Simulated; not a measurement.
# CH₄As+: one structure at several levels

The atoms stand at a structure displaced at random from a GFN2-xTB minimum. How far do the functionals agree with CCSD(T) there?

Program: an electronic-structure code, Gaussian basis. Level of theory: single points in def2-TZVPP. These are calculated values, not measurements.

Correlated methods freeze the cores. Filled d shells of the heavier atoms are correlated. B3LYP uses VWN-RPA correlation.

**1. The system as given**

SMILES `[CH2+][AsH2]`, 6 atoms, charge 1, spin multiplicity 1.

Atoms are counted from 1 here; the program's logs count them from 0.

Bond lengths: C1–As2 1.848 Å, C1–H3 1.098 Å, C1–H4 1.112 Å, As2–H5 1.540 Å, As2–H6 1.560 Å. Angles: As2–C1–H3 122.9°, As2–C1–H4 124.6°, H3–C1–H4 112.5°, C1–As2–H5 86.3°, C1–As2–H6 86.2°, H5–As2–H6 68.4°.

As a file:

```
C    -0.6275   -0.3953   -0.3257
As    0.2725    1.2023   -0.0972
H    -1.5256   -0.4890   -0.9497
H    -0.3124   -1.3660    0.1163
H     1.5600    0.3580   -0.0748
H     0.5992    0.6921    1.3403
```

**2. CCSD(T)/def2-TZVPP**

run/in.yaml

```yaml
crystal:
  periodic: [false, false, false]
  atoms:
    - {symbol: C, position_ang: [-0.627500, -0.395300, -0.325700]}
    - {symbol: As, position_ang: [0.272500, 1.202300, -0.097200]}
    - {symbol: H, position_ang: [-1.525600, -0.489000, -0.949700]}
    - {symbol: H, position_ang: [-0.312400, -1.366000, 0.116300]}
    - {symbol: H, position_ang: [1.560000, 0.358000, -0.074800]}
    - {symbol: H, position_ang: [0.599200, 0.692100, 1.340300]}
basis:
  gaussian: {orbitals: def2-TZVPP}
total_charge: 1
correlation: {method: ccsd_t}
output: {forces: true}
```

The command line of these runs was not kept.

Log (excerpt; [...] marks lines left out):

```text
Functional definition: HF
  name "HF"
  cite "Fock, Z. Phys. 61, 126 (1930) doi:10.1007/BF01340294"
  parent pbe
[...]
809 factors; integrals over basis functions are off by at most 1.2e-3 eV
[...]
mean field -61879.25534020 eV, -2274.0206904867 hartree, gradient 1.3e-6 eV, S^2 0.000000; 0 other end points of the search recorded, 0 dependent functions left out
10 core orbitals not correlated: weight in the atoms' cores, before any rotation towards them, 1.000 or more for the frozen orbitals, at most 0.000 for the correlated occupied ones
reference -61879.25534020 eV, -2274.0206904867 hartree; 11, 11 occupied and 114, 114 virtual orbitals, 809 factors
second order -11.27877240 eV of doubles, -0.00000000 eV of singles
cycle   1  -11.55901155 eV  change   -2.8e-1 eV  update   1.0e-1
[...]
cycle  13  -12.06475407 eV  change   -2.6e-6 eV  update   3.4e-6
perturbative correction -0.49701239 eV, -0.0182648683 hartree
[...]
Total energy: -61891.81710666 eV, -2274.4823268893 hartree
Atom 0 at    -0.627500    -0.395300    -0.325700 Å, force    -0.441538    -2.061440    -0.009678 eV/Å
Atom 1 at     0.272500     1.202300    -0.097200 Å, force     0.380347     1.600484     0.129439 eV/Å
Atom 2 at    -1.525600    -0.489000    -0.949700 Å, force     0.159934     0.173826     0.152597 eV/Å
Atom 3 at    -0.312400    -1.366000     0.116300 Å, force    -0.115333     0.719568    -0.189106 eV/Å
Atom 4 at     1.560000     0.358000    -0.074800 Å, force     0.238967    -0.351553    -0.199965 eV/Å
Atom 5 at     0.599200     0.692100     1.340300 Å, force    -0.222376    -0.080884     0.116714 eV/Å
Dipole moment:    -0.219280    -0.729740     0.022363 e Å
```

It took 39 s on 4 threads, shared host; peak memory 1.2 GiB.

**3. PBE0-D4/def2-TZVPP**

run/in.yaml, as its differences from that of step 2:

```diff
@@ -12,3 +12,3 @@
 total_charge: 1
-correlation: {method: ccsd_t}
-output: {forces: true}
+hamiltonian: {xc: pbe0, dispersion: d4}
+output: {forces: true, orbitals: {seedname: orbitals}}
```

The log in run was not kept; the run's report gives a total energy of -61923.945670 eV.

It took 1.1 s on 4 threads, shared host; peak memory 0.22 GiB.

**4. wB97M-V/def2-TZVPP**

run/in.yaml, as its differences from that of step 3:

```diff
@@ -12,3 +12,3 @@
 total_charge: 1
-hamiltonian: {xc: pbe0, dispersion: d4}
-output: {forces: true, orbitals: {seedname: orbitals}}
+hamiltonian: {xc: {name: wB97M-V}}
+output: {forces: true}
```

The log in run was not kept; the run's report gives a total energy of -61928.463251 eV.

It took 3.2 s on 4 threads, shared host; peak memory 0.29 GiB.

**5. r2SCAN-D4/def2-TZVPP**

run/in.yaml, as its differences from that of step 4:

```diff
@@ -12,3 +12,3 @@
 total_charge: 1
-hamiltonian: {xc: {name: wB97M-V}}
+hamiltonian: {xc: r2scan, dispersion: d4}
 output: {forces: true}
```

The log in run was not kept; the run's report gives a total energy of -61931.781770 eV.

Wall time 1.6 s (4 threads, shared host); peak memory 0.16 GiB.

**6. PBE-D4/def2-TZVPP**

run/in.yaml, as its differences from that of step 5:

```diff
@@ -12,3 +12,3 @@
 total_charge: 1
-hamiltonian: {xc: r2scan, dispersion: d4}
+hamiltonian: {xc: pbe, dispersion: d4}
 output: {forces: true}
```

Log (excerpt; [...] marks lines left out):

```text
Functional definition: PBE
  name "PBE"
  cite "Perdew, Burke & Ernzerhof, Phys. Rev. Lett. 77, 3865 (1996) doi:10.1103/PhysRevLett.77.3865"
[... 1 set-up line as earlier in the session ...]
[...]
789 factors; their error is unknown
[...]
mean field -61922.09703324 eV, -2275.5950936667 hartree, gradient 2.5e-5 eV, S^2 0.000000; 0 other end points of the search recorded, 0 dependent functions left out
[...]
reference -61922.09706337 eV, -2275.5950947739 hartree; 21, 21 occupied and 114, 114 virtual orbitals, 789 factors
Total energy: -61922.16123005 eV, -2275.5974528559 hartree
Atom 0 at    -0.627500    -0.395300    -0.325700 Å, force    -0.247832    -1.779739     0.076915 eV/Å
Atom 1 at     0.272500     1.202300    -0.097200 Å, force    -0.104733     1.963281    -0.293559 eV/Å
Atom 2 at    -1.525600    -0.489000    -0.949700 Å, force    -0.063642     0.155137    -0.009962 eV/Å
Atom 3 at    -0.312400    -1.366000     0.116300 Å, force    -0.065897     0.466921    -0.098605 eV/Å
Atom 4 at     1.560000     0.358000    -0.074800 Å, force     0.500179    -0.548278    -0.031821 eV/Å
Atom 5 at     0.599200     0.692100     1.340300 Å, force    -0.018076    -0.257320     0.357032 eV/Å
Dipole moment:    -0.177230    -0.671196     0.037183 e Å
```

Run time: 0.75 s. Hardware: 4 threads, shared host; peak memory 0.14 GiB.

**7. B3LYP-D4/def2-TZVPP**

run/in.yaml, as its differences from that of step 6:

```diff
@@ -12,3 +12,3 @@
 total_charge: 1
-hamiltonian: {xc: pbe, dispersion: d4}
+hamiltonian: {xc: {name: B3LYP}, dispersion: d4}
 output: {forces: true}
```

The log in run was not kept; the run's report gives a total energy of -61934.187775 eV.

Run time: 1.1 s. Hardware: 4 threads, shared host; peak memory 0.22 GiB.

**8. BHLYP-D4/def2-TZVPP**

run/in.yaml, as its differences from that of step 7:

```diff
@@ -12,3 +12,3 @@
 total_charge: 1
-hamiltonian: {xc: {name: B3LYP}, dispersion: d4}
+hamiltonian: {xc: {name: BHLYP}, dispersion: d4}
 output: {forces: true}
```

The log in run was not kept; the run's report gives a total energy of -61931.612264 eV.

Wall time 1.1 s (4 threads, shared host); peak memory 0.23 GiB.

**9. The levels compared**

```
   method  RMS force component (eV/Å)  RMS error against CCSD(T) (eV/Å)  angle to CCSD(T) forces (°)
  CCSD(T)                       0.671                         reference                    reference
  PBE0-D4                       0.627                             0.073                          5.2
  wB97M-V                       0.660                             0.063                          5.4
r2SCAN-D4                       0.618                             0.086                          6.0
   PBE-D4                       0.675                             0.246                         21.0
 B3LYP-D4                       0.719                             0.064                          3.5
 BHLYP-D4                       0.788                             0.229                         15.5
```

Energy less the free neutral atoms in their ground states at the same level (atoms from separate runs):

Differences are taken before rounding.

```
      method                    rung  energy less atoms (kJ/mol)  from CCSD(T) (kJ/mol)
      PBE-D4                     GGA                      -873.7                  -86.0
   r2SCAN-D4                meta-GGA                      -837.5                  -49.8
     PBE0-D4                  hybrid                      -825.7                  -38.0
    B3LYP-D4                  hybrid                      -846.9                  -59.3
    BHLYP-D4                  hybrid                      -795.4                   -7.8
     wB97M-V  range-separated hybrid                      -837.8                  -50.2
Hartree-Fock            wavefunction                      -353.9                 +433.7
         MP2            wavefunction                      -754.7                  +33.0
        CCSD            wavefunction                      -761.7                  +26.0
     CCSD(T)            wavefunction                      -787.7                      0
```

What each level took, beside its miss in the forces (shared host):

```
   method    time  RMS force error (eV/Å)
  CCSD(T)    39 s                       0
  PBE0-D4   1.1 s                   0.073
  wB97M-V   3.2 s                   0.063
r2SCAN-D4   1.6 s                   0.086
   PBE-D4  0.75 s                   0.246
 B3LYP-D4   1.1 s                   0.064
 BHLYP-D4   1.1 s                   0.229
```

**10. Summary of results**

| quantity | value |
| --- | --- |
| energy less free atoms, CCSD(T)/def2-TZVPP | -787.7 kJ/mol |
| RMS force component | 0.618 to 0.788 eV/Å over the methods |
| RMS force error | PBE0-D4 0.073, wB97M-V 0.063, r2SCAN-D4 0.086, PBE-D4 0.246, B3LYP-D4 0.064, BHLYP-D4 0.229 eV/Å |
| HOMO and LUMO, PBE0-D4 | -14.79 and -10.81 eV |
| T1 diagnostic | 0.026 |

In words: Against CCSD(T) the functionals' energies less atoms differ by -86.0 to -7.8 kJ/mol, PBE-D4 by -86.0 kJ/mol. The reference is not at the basis limit: in triple zeta CCSD(T) underbinds, which counts against methods that bind more; the gaps are no ranking. For forces wB97M-V does best and PBE-D4 worst. Frozen-core CCSD(T) forces in triple zeta carry basis errors of their own, and this is one geometry, so small gaps rank nothing. The T1 diagnostic is large here, over the usual mark for main-group molecules (transition-metal compounds often pass it harmlessly), so CCSD(T) itself may be off.
